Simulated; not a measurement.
# BGe+ (singlet): one geometry, many settings at distance Ge1–B2 = 2.792 Å

Aim: run BGe+ (singlet) at one geometry under a spread of methods and options, and see what each costs and gives.

The runs use an electronic-structure code, Gaussian basis; the settings change from run to run.

25 further runs of the same task are left out: 18 that didn't finish, 7 set aside as unsound or not needed.

## (1) The geometry

The geometry derives from a PBE0/def2-TZVP stationary point (not a proven minimum). One bond is set to the value named and the two fragments are kept rigid. No spin-orbit coupling is included. The filled d shell of Ge may be among the frozen orbitals whatever the setting's name suggests; the logs give the count.

2 atoms, charge 1, spin multiplicity 1.

Atoms are counted from 1 here; the program's logs count them from 0.

No contacts short enough for the rule that draws bonds.

As a file:

```xyz
2

Ge    0.0000    0.0000    0.0000
B     0.0000    0.0000    2.7920
```

## (2) HF/cc-pVDZ

in.yaml

```yaml
crystal:
  periodic: [false, false, false]
  atoms:
    - {symbol: Ge, position_ang: [0.000000, 0.000000, 0.000000]}
    - {symbol: B, position_ang: [0.000000, 0.000000, 2.792000]}
basis:
  gaussian: {orbitals: cc-pVDZ}
total_charge: 1
magnetization: {spin_polarized: true, initial_magnetization: 0}
hamiltonian: {xc: hf}
output: {forces: true, orbitals: {seedname: orbitals}}
```

On the command line:

```bash
dft run in.yaml --threads 1 --pin off --events-out ev --progress --plain --max-ram 2393MiB
```

What it wrote:

```text
Functional definition: HF
  name "HF"
  cite "Fock, Z. Phys. 61, 126 (1930) doi:10.1007/BF01340294"
  parent pbe
  exchange = exact_x
  correlation = 0
462 factors; integrals over basis functions are off by at most 1.1e-3 eV
mean field evaluation 1: about -57131.7288 eV, gradient 3.7e0 eV
mean field evaluation 2: about -57131.7413 eV, gradient 3.7e0 eV
mean field evaluation 4: about -57131.9329 eV, gradient 3.9e-1 eV
mean field evaluation 8: about -57131.9354 eV, gradient 7.4e-4 eV
mean field evaluation 16: about -57131.9861 eV, gradient 6.1e-1 eV
mean field evaluation 32: about -57132.7994 eV, gradient 2.5e-2 eV
mean field evaluation 64: about -57132.5633 eV, gradient 2.9e0 eV
mean field evaluation 96: about -57132.6652 eV, gradient 4.0e-1 eV
mean field evaluation 128: about -57131.6969 eV, gradient 3.5e0 eV
mean field evaluation 160: about -57132.1792 eV, gradient 2.4e0 eV
mean field evaluation 192: about -57131.8775 eV, gradient 2.7e0 eV
mean field evaluation 224: about -57131.9354 eV, gradient 2.1e-2 eV
mean field evaluation 256: about -57120.8577 eV, gradient 9.2e0 eV
mean field -57132.79938647 eV, -2099.5916514503 hartree, gradient 2.2e-6 eV, S^2 1.059918; 7 other end points of the search recorded, 0 dependent functions left out
the calculation of the forces begins
reference -57132.79938647 eV, -2099.5916514503 hartree; 18, 18 occupied and 23, 23 virtual orbitals, 462 factors
Total energy: -57132.79938647 eV, -2099.5916514503 hartree
Atom 0 at     0.000000     0.000000     0.000000 Å, force     0.000000    -0.000000     0.713918 eV/Å
Atom 1 at     0.000000     0.000000     2.792000 Å, force    -0.000000     0.000000    -0.713918 eV/Å
Dipole moment:    -0.000000    -0.000000     0.677621 e Å
```

It took 2.1 s on 1 thread of Arm Neoverse V2, shared host.

From the report: ⟨S²⟩ of the determinant 1.060 (pure singlet: 0.00). The determinant is far from a pure spin state, so its energy mixes those of several spin states (harmless only where they are near-degenerate, as at dissociation).

## (3) CCSDT(Q) on RHF/cc-pVDZ

in.yaml

```yaml
crystal:
  periodic: [false, false, false]
  atoms:
    - {symbol: Ge, position_ang: [0.000000, 0.000000, 0.000000]}
    - {symbol: B, position_ang: [0.000000, 0.000000, 2.792000]}
basis:
  gaussian: {orbitals: cc-pVDZ}
total_charge: 1
magnetization: {spin_polarized: false}
correlation: {method: ccsdt_q, electrons: outside_noble_gas}
accuracy: high
scf: {lower_state_search: light}
```

Same command.

What it wrote:

```text
Functional definition: HF
  name "HF"
  cite "Fock, Z. Phys. 61, 126 (1930) doi:10.1007/BF01340294"
  parent pbe
  exchange = exact_x
  correlation = 0
763 factors; integrals over basis functions are off by at most 4.4e-9 eV
mean field evaluation 1: about -57131.7171 eV, gradient 5.2e0 eV
mean field evaluation 2: about -57131.7404 eV, gradient 5.2e0 eV
mean field evaluation 4: about -57131.9324 eV, gradient 5.4e-1 eV
mean field evaluation 8: about -57131.9354 eV, gradient 1.6e-3 eV
mean field evaluation 16: about -57131.8873 eV, gradient 1.6e0 eV
mean field evaluation 32: about -57130.1934 eV, gradient 4.9e-9 eV
mean field evaluation 64: about -57130.1392 eV, gradient 2.9e0 eV
mean field evaluation 96: about -57099.0129 eV, gradient 4.0e1 eV
mean field evaluation 128: about -57130.1882 eV, gradient 5.7e-1 eV
mean field evaluation 160: about -57130.1934 eV, gradient 2.4e-8 eV
mean field evaluation 192: about -57126.5178 eV, gradient 8.4e0 eV
mean field evaluation 224: about -57130.1934 eV, gradient 1.1e-3 eV
mean field -57131.93540620 eV, -2099.5599007612 hartree, gradient 2.2e-8 eV, S^2 0.000000; 7 other end points of the search recorded, 0 dependent functions left out; unrestricted orbitals would lower it
determinant -57131.93540620 eV, -2099.5599007612 hartree, with singles and doubles -57135.80787948 eV, -2099.7022115294 hartree
determinant -57130.19344387 eV, -2099.4958848262 hartree, with singles and doubles -57134.73025786 eV, -2099.6626096651 hartree
15 core orbitals not correlated: weight in the atoms' cores, before any rotation towards them, 1.000 or more for the frozen orbitals, at most 0.000 for the correlated occupied ones
reference -57131.93540620 eV, -2099.5599007612 hartree; 3, 3 occupied and 23, 23 virtual orbitals, 763 factors
second order -2.62991748 eV of doubles, -0.00000000 eV of singles
cycle   1  -3.35016311 eV  change   -7.2e-1 eV  update   1.0e-1
cycle   2  -3.93215573 eV  change   -5.8e-1 eV  update   5.6e-2
cycle   3  -4.00885376 eV  change   -7.7e-2 eV  update   1.9e-2
cycle   4  -4.01329300 eV  change   -4.4e-3 eV  update   9.1e-3
cycle   5  -4.01866256 eV  change   -5.4e-3 eV  update   5.4e-3
cycle   6  -4.01750675 eV  change    1.2e-3 eV  update   4.5e-3
cycle   7  -4.01562400 eV  change    1.9e-3 eV  update   3.7e-3
cycle   8  -4.02143555 eV  change   -5.8e-3 eV  update   2.8e-3
cycle   9  -4.02388976 eV  change   -2.5e-3 eV  update   1.3e-3
cycle  10  -4.02210304 eV  change    1.8e-3 eV  update   6.3e-4
cycle  11  -4.02238273 eV  change   -2.8e-4 eV  update   3.4e-4
cycle  12  -4.02237507 eV  change    7.7e-6 eV  update   1.6e-4
cycle  13  -4.02257511 eV  change   -2.0e-4 eV  update   8.8e-5
cycle  14  -4.02260487 eV  change   -3.0e-5 eV  update   3.2e-5
cycle  15  -4.02257244 eV  change    3.2e-5 eV  update   1.6e-5
cycle  16  -4.02255263 eV  change    2.0e-5 eV  update   7.6e-6
cycle  17  -4.02254813 eV  change    4.5e-6 eV  update   4.0e-6
cycle  18  -4.02254779 eV  change    3.3e-7 eV  update   2.4e-6
cycle  19  -4.02255029 eV  change   -2.5e-6 eV  update   1.4e-6
cycle  20  -4.02255279 eV  change   -2.5e-6 eV  update   1.0e-6
cycle  21  -4.02255290 eV  change   -1.1e-7 eV  update   7.4e-7
cycle  22  -4.02255295 eV  change   -5.9e-8 eV  update   5.7e-7
cycle  23  -4.02255271 eV  change    2.4e-7 eV  update   3.8e-7
cycle  24  -4.02255300 eV  change   -2.9e-7 eV  update   2.3e-7
cycle  25  -4.02255318 eV  change   -1.8e-7 eV  update   1.5e-7
cycle  26  -4.02255305 eV  change    1.3e-7 eV  update   7.3e-8
cycle  27  -4.02255306 eV  change   -1.5e-8 eV  update   4.9e-8
cycle  28  -4.02255303 eV  change    3.6e-8 eV  update   3.9e-8
cycle  29  -4.02255301 eV  change    1.5e-8 eV  update   2.0e-8
cycle  30  -4.02255300 eV  change    1.0e-8 eV  update   1.1e-8
cycle  31  -4.02255300 eV  change   -1.6e-9 eV  update   5.9e-9
cycle  32  -4.02255301 eV  change   -3.8e-9 eV  update   3.9e-9
cycle  33  -4.02255301 eV  change   4.7e-10 eV  update   2.6e-9
cycle  34  -4.02255301 eV  change   2.0e-10 eV  update   2.2e-9
cycle  35  -4.02255301 eV  change   7.8e-10 eV  update   1.8e-9
cycle  36  -4.02255301 eV  change  -4.8e-10 eV  update   1.4e-9
cycle  37  -4.02255301 eV  change  -8.1e-10 eV  update  9.7e-10
cycle  38  -4.02255301 eV  change   1.9e-10 eV  update  6.8e-10
cycle  39  -4.02255301 eV  change   5.7e-10 eV  update  5.0e-10
cycle  40  -4.02255301 eV  change   4.0e-10 eV  update  3.4e-10
perturbative correction -0.00981106 eV, -0.0003605499 hartree
Total energy: -57135.96777027 eV, -2099.7080874076 hartree
```

It took 2.5 s on 1 thread of Arm Neoverse V2, shared host.

From the report: correlation -4.0324 eV; T1 0.023; largest double amplitude 0.21.

## (4) BCCD(T) on RHF/def2-SVPD

in.yaml

```yaml
crystal:
  periodic: [false, false, false]
  atoms:
    - {symbol: Ge, position_ang: [0.000000, 0.000000, 0.000000]}
    - {symbol: B, position_ang: [0.000000, 0.000000, 2.792000]}
basis:
  gaussian: {orbitals: def2-SVPD, point_charges: [{charge: 0.50, position_ang: [4.913, 0.626, 0.285]}]}
total_charge: 1
magnetization: {spin_polarized: false}
correlation: {method: bccd_t, electrons: outside_noble_gas, diis_vectors: 1}
```

Launched as before.

What it wrote:

```text
Functional definition: HF
  name "HF"
  cite "Fock, Z. Phys. 61, 126 (1930) doi:10.1007/BF01340294"
  parent pbe
  exchange = exact_x
  correlation = 0
568 factors; integrals over basis functions are off by at most 3.7e-4 eV
mean field evaluation 1: about -57123.1216 eV, gradient 6.5e0 eV
mean field evaluation 2: about -57123.1308 eV, gradient 6.5e0 eV
mean field evaluation 4: about -57123.3507 eV, gradient 8.3e-1 eV
mean field evaluation 8: about -57123.3552 eV, gradient 1.2e-3 eV
mean field evaluation 16: about -57123.3491 eV, gradient 8.6e-1 eV
mean field evaluation 32: about -57122.3787 eV, gradient 5.4e0 eV
mean field evaluation 64: about -57123.3549 eV, gradient 6.0e-2 eV
mean field evaluation 96: about -57121.8123 eV, gradient 7.3e-2 eV
mean field evaluation 128: about -57108.9367 eV, gradient 7.4e0 eV
mean field evaluation 160: about -57121.8117 eV, gradient 2.8e-3 eV
mean field -57123.35516080 eV, -2099.2445825586 hartree, gradient 1.7e-6 eV, S^2 0.000000; 11 other end points of the search recorded, 0 dependent functions left out; unrestricted orbitals would lower it
mean field evaluation 192: about -57124.0421 eV, gradient 1.6e0 eV
mean field evaluation 224: about -57120.4705 eV, gradient 1.3e1 eV
mean field evaluation 256: about -57123.9297 eV, gradient 1.8e-1 eV
mean field evaluation 288: about -57123.3555 eV, gradient 1.8e-1 eV
mean field evaluation 320: about -57123.2386 eV, gradient 3.0e0 eV
mean field evaluation 352: about -57123.3522 eV, gradient 1.3e0 eV
mean field evaluation 384: about -57123.3552 eV, gradient 5.5e-5 eV
determinant -57123.35516080 eV, -2099.2445825586 hartree, with singles and doubles -57127.31007791 eV, -2099.3899230816 hartree
determinant -57121.81171054 eV, -2099.1878618077 hartree, with singles and doubles -57126.41704986 eV, -2099.3571049060 hartree
determinant -57121.64231879 eV, -2099.1816367759 hartree, with singles and doubles -57126.29204140 eV, -2099.3525109301 hartree
unrestricted determinant -57124.36274008 eV, -2099.2816104142 hartree, S^2 1.0640
15 core orbitals not correlated: weight in the atoms' cores, before any rotation towards them, 1.000 or more for the frozen orbitals, at most 0.000 for the correlated occupied ones
reference -57123.35516080 eV, -2099.2445825586 hartree; 3, 3 occupied and 40, 40 virtual orbitals, 568 factors
second order -2.68924770 eV of doubles, -0.00000000 eV of singles
cycle   1  -3.92310490 eV  change   -4.2e-2 eV  update   2.1e-2
cycle   2  -3.92278225 eV  change    3.2e-4 eV  update   6.4e-3
cycle   3  -3.92563835 eV  change   -2.9e-3 eV  update   3.0e-3
cycle   4  -3.92575519 eV  change   -1.2e-4 eV  update   1.7e-3
cycle   5  -3.92664021 eV  change   -8.9e-4 eV  update   1.3e-3
cycle   6  -3.92690802 eV  change   -2.7e-4 eV  update   1.0e-3
cycle   7  -3.92760148 eV  change   -6.9e-4 eV  update   8.1e-4
cycle   8  -3.92759440 eV  change    7.1e-6 eV  update   5.9e-4
cycle   9  -3.92783028 eV  change   -2.4e-4 eV  update   4.4e-4
cycle  10  -3.92777618 eV  change    5.4e-5 eV  update   3.5e-4
cycle  11  -3.92789601 eV  change   -1.2e-4 eV  update   3.0e-4
cycle  12  -3.92788866 eV  change    7.4e-6 eV  update   2.5e-4
cycle  13  -3.92800060 eV  change   -1.1e-4 eV  update   2.1e-4
cycle  14  -3.92798001 eV  change    2.1e-5 eV  update   1.7e-4
cycle  15  -3.92802956 eV  change   -5.0e-5 eV  update   1.5e-4
cycle  16  -3.92802282 eV  change    6.7e-6 eV  update   1.3e-4
cycle  17  -3.92806385 eV  change   -4.1e-5 eV  update   1.2e-4
cycle  18  -3.92805583 eV  change    8.0e-6 eV  update   1.1e-4
cycle  19  -3.92808659 eV  change   -3.1e-5 eV  update   1.0e-4
cycle  20  -3.92807432 eV  change    1.2e-5 eV  update   9.3e-5
cycle  21  -3.92809078 eV  change   -1.6e-5 eV  update   8.7e-5
cycle  22  -3.92808117 eV  change    9.6e-6 eV  update   8.3e-5
cycle  23  -3.92809762 eV  change   -1.6e-5 eV  update   7.7e-5
cycle  24  -3.92808491 eV  change    1.3e-5 eV  update   7.1e-5
cycle  25  -3.92809876 eV  change   -1.4e-5 eV  update   6.5e-5
cycle  26  -3.92808745 eV  change    1.1e-5 eV  update   6.0e-5
cycle  27  -3.92809626 eV  change   -8.8e-6 eV  update   5.6e-5
cycle  28  -3.92808802 eV  change    8.2e-6 eV  update   5.3e-5
cycle  29  -3.92809653 eV  change   -8.5e-6 eV  update   5.0e-5
cycle  30  -3.92808718 eV  change    9.4e-6 eV  update   4.6e-5
cycle  31  -3.92809570 eV  change   -8.5e-6 eV  update   4.2e-5
cycle  32  -3.92808782 eV  change    7.9e-6 eV  update   3.9e-5
cycle  33  -3.92809361 eV  change   -5.8e-6 eV  update   3.7e-5
cycle  34  -3.92808813 eV  change    5.5e-6 eV  update   3.5e-5
cycle  35  -3.92809353 eV  change   -5.4e-6 eV  update   3.3e-5
cycle  36  -3.92808772 eV  change    5.8e-6 eV  update   3.0e-5
cycle  37  -3.92809312 eV  change   -5.4e-6 eV  update   2.8e-5
cycle  38  -3.92808767 eV  change    5.4e-6 eV  update   2.6e-5
cycle  39  -3.92809192 eV  change   -4.3e-6 eV  update   2.4e-5
cycle  40  -3.92808884 eV  change    3.1e-6 eV  update   2.2e-5
cycle  41  -3.92809154 eV  change   -2.7e-6 eV  update   2.1e-5
cycle  42  -3.92808802 eV  change    3.5e-6 eV  update   2.0e-5
cycle  43  -3.92809119 eV  change   -3.2e-6 eV  update   1.8e-5
cycle  44  -3.92808803 eV  change    3.2e-6 eV  update   1.7e-5
cycle  45  -3.92809076 eV  change   -2.7e-6 eV  update   1.6e-5
cycle  46  -3.92808841 eV  change    2.4e-6 eV  update   1.5e-5
cycle  47  -3.92809049 eV  change   -2.1e-6 eV  update   1.4e-5
cycle  48  -3.92808828 eV  change    2.2e-6 eV  update   1.3e-5
cycle  49  -3.92809032 eV  change   -2.0e-6 eV  update   1.2e-5
cycle  50  -3.92808826 eV  change    2.1e-6 eV  update   1.1e-5
cycle  51  -3.92809019 eV  change   -1.9e-6 eV  update   1.0e-5
cycle  52  -3.92808877 eV  change    1.4e-6 eV  update   9.6e-6
cycle  53  -3.92809002 eV  change   -1.3e-6 eV  update   9.0e-6
cycle  54  -3.92808872 eV  change    1.3e-6 eV  update   8.5e-6
cycle  55  -3.92808981 eV  change   -1.1e-6 eV  update   7.8e-6
cycle  56  -3.92808852 eV  change    1.3e-6 eV  update   7.1e-6
perturbative correction -0.13635160 eV, -0.0050108289 hartree
Total energy: -57127.41960092 eV, -2099.3939479781 hartree
```

Wall time 6.5 s (1 thread of Arm Neoverse V2, shared host).

From the report: correlation -4.0644 eV; largest double amplitude 0.17.

## (5) HF/def2-mTZVP

in.yaml

```yaml
crystal:
  periodic: [false, false, false]
  atoms:
    - {symbol: Ge, position_ang: [0.000000, 0.000000, 0.000000]}
    - {symbol: B, position_ang: [0.000000, 0.000000, 2.792000]}
basis:
  gaussian: {orbitals: def2-mTZVP}
total_charge: 1
magnetization: {spin_polarized: true, initial_magnetization: 0}
hamiltonian: {xc: hf}
output: {orbitals: {seedname: orbitals}}
```

Same command.

What it wrote:

```text
Functional definition: HF
  name "HF"
  cite "Fock, Z. Phys. 61, 126 (1930) doi:10.1007/BF01340294"
  parent pbe
  exchange = exact_x
  correlation = 0
511 factors; integrals over basis functions are off by at most 3.1e-4 eV
mean field evaluation 1: about -57132.4347 eV, gradient 5.2e0 eV
mean field evaluation 2: about -57132.4340 eV, gradient 5.2e0 eV
mean field evaluation 4: about -57132.6905 eV, gradient 5.9e-1 eV
mean field evaluation 8: about -57132.6954 eV, gradient 4.7e-4 eV
mean field evaluation 16: about -57132.7553 eV, gradient 6.5e-1 eV
mean field evaluation 32: about -57133.2157 eV, gradient 1.2e-1 eV
mean field evaluation 64: about -57132.6369 eV, gradient 3.5e-1 eV
mean field evaluation 96: about -57133.0221 eV, gradient 2.0e0 eV
mean field evaluation 128: about -57132.7815 eV, gradient 4.4e0 eV
mean field evaluation 160: about -57130.9640 eV, gradient 9.4e-1 eV
mean field evaluation 192: about -57125.7754 eV, gradient 9.9e0 eV
mean field -57133.60571794 eV, -2099.6212835852 hartree, gradient 2.0e-5 eV, S^2 1.056721; 10 other end points of the search recorded, 0 dependent functions left out
reference -57133.60571794 eV, -2099.6212835852 hartree; 18, 18 occupied and 37, 37 virtual orbitals, 511 factors
Total energy: -57133.60571794 eV, -2099.6212835852 hartree
```

Run time: 3.4 s. Hardware: 1 thread of Arm Neoverse V2, shared host.

From the report: ⟨S²⟩ of the determinant 1.057 (pure singlet: 0.00). The determinant is far from a pure spin state, so its energy mixes those of several spin states (harmless only where they are near-degenerate, as at dissociation).

## (6) BCCD(T) on RHF/cc-pVDZ

in.yaml

```yaml
crystal:
  periodic: [false, false, false]
  atoms:
    - {symbol: Ge, position_ang: [0.000000, 0.000000, 0.000000]}
    - {symbol: B, position_ang: [0.000000, 0.000000, 2.792000]}
basis:
  gaussian: {orbitals: cc-pVDZ}
total_charge: 1
magnetization: {spin_polarized: false}
correlation: {method: bccd_t, electrons: all}
output: {forces: true}
```

Launched as before.

What it wrote:

```text
Functional definition: HF
  name "HF"
  cite "Fock, Z. Phys. 61, 126 (1930) doi:10.1007/BF01340294"
  parent pbe
  exchange = exact_x
  correlation = 0
462 factors; integrals over basis functions are off by at most 1.1e-3 eV
mean field evaluation 1: about -57131.7288 eV, gradient 5.2e0 eV
mean field evaluation 2: about -57131.7413 eV, gradient 5.2e0 eV
mean field evaluation 4: about -57131.9326 eV, gradient 5.5e-1 eV
mean field evaluation 8: about -57131.9354 eV, gradient 1.0e-3 eV
mean field evaluation 16: about -57131.9319 eV, gradient 6.2e-1 eV
mean field evaluation 32: about -57106.6483 eV, gradient 2.6e1 eV
mean field evaluation 64: about -57131.1017 eV, gradient 2.4e0 eV
mean field evaluation 96: about -57131.2055 eV, gradient 5.9e0 eV
mean field evaluation 128: about -57106.2152 eV, gradient 5.1e1 eV
mean field evaluation 160: about -57110.8472 eV, gradient 2.5e1 eV
mean field evaluation 192: about -57130.1934 eV, gradient 1.0e-3 eV
mean field evaluation 224: about -57089.7381 eV, gradient 5.3e1 eV
mean field evaluation 256: about -57131.9354 eV, gradient 7.8e-3 eV
mean field evaluation 288: about -57115.7218 eV, gradient 7.7e0 eV
mean field -57131.93540985 eV, -2099.5599008952 hartree, gradient 8.2e-7 eV, S^2 0.000000; 11 other end points of the search recorded, 0 dependent functions left out; unrestricted orbitals would lower it
determinant -57131.93540985 eV, -2099.5599008952 hartree, with singles and doubles -57136.44196334 eV, -2099.7255136813 hartree
determinant -57130.19344803 eV, -2099.4958849793 hartree, with singles and doubles -57135.34631466 eV, -2099.6852493352 hartree
reference -57131.93540985 eV, -2099.5599008952 hartree; 18, 18 occupied and 23, 23 virtual orbitals, 462 factors
second order -3.29449186 eV of doubles, -0.00000000 eV of singles
cycle   1  -4.50177600 eV  change    4.8e-3 eV  update   1.0e-2
cycle   2  -4.49703320 eV  change    4.7e-3 eV  update   3.2e-3
cycle   3  -4.49585329 eV  change    1.2e-3 eV  update   2.2e-3
cycle   4  -4.49456458 eV  change    1.3e-3 eV  update   1.5e-3
cycle   5  -4.49565130 eV  change   -1.1e-3 eV  update   8.0e-4
cycle   6  -4.49628674 eV  change   -6.4e-4 eV  update   3.2e-4
cycle   7  -4.49650601 eV  change   -2.2e-4 eV  update   1.2e-4
cycle   8  -4.49655898 eV  change   -5.3e-5 eV  update   3.9e-5
cycle   9  -4.49655398 eV  change    5.0e-6 eV  update   1.6e-5
cycle  10  -4.49654365 eV  change    1.0e-5 eV  update   7.5e-6
cycle  11  -4.49654068 eV  change    3.0e-6 eV  update   3.0e-6
cycle  12  -4.49653970 eV  change    9.8e-7 eV  update   1.1e-6
cycle  13  -4.49654004 eV  change   -3.4e-7 eV  update   4.6e-7
perturbative correction -0.16888645 eV, -0.0062064627 hartree
the calculation of the forces begins
Total energy: -57136.60083634 eV, -2099.7313521565 hartree
Atom 0 at     0.000000     0.000000     0.000000 Å, force     0.000000     0.000000     0.491727 eV/Å
Atom 1 at     0.000000     0.000000     2.792000 Å, force    -0.000000     0.000000    -0.491727 eV/Å
Dipole moment:    -0.000000    -0.000000     0.359304 e Å
```

It took 7 s on 1 thread of Arm Neoverse V2, shared host.

From the report: correlation -4.6654 eV; largest double amplitude 0.19.

[end of part 1 of 2]
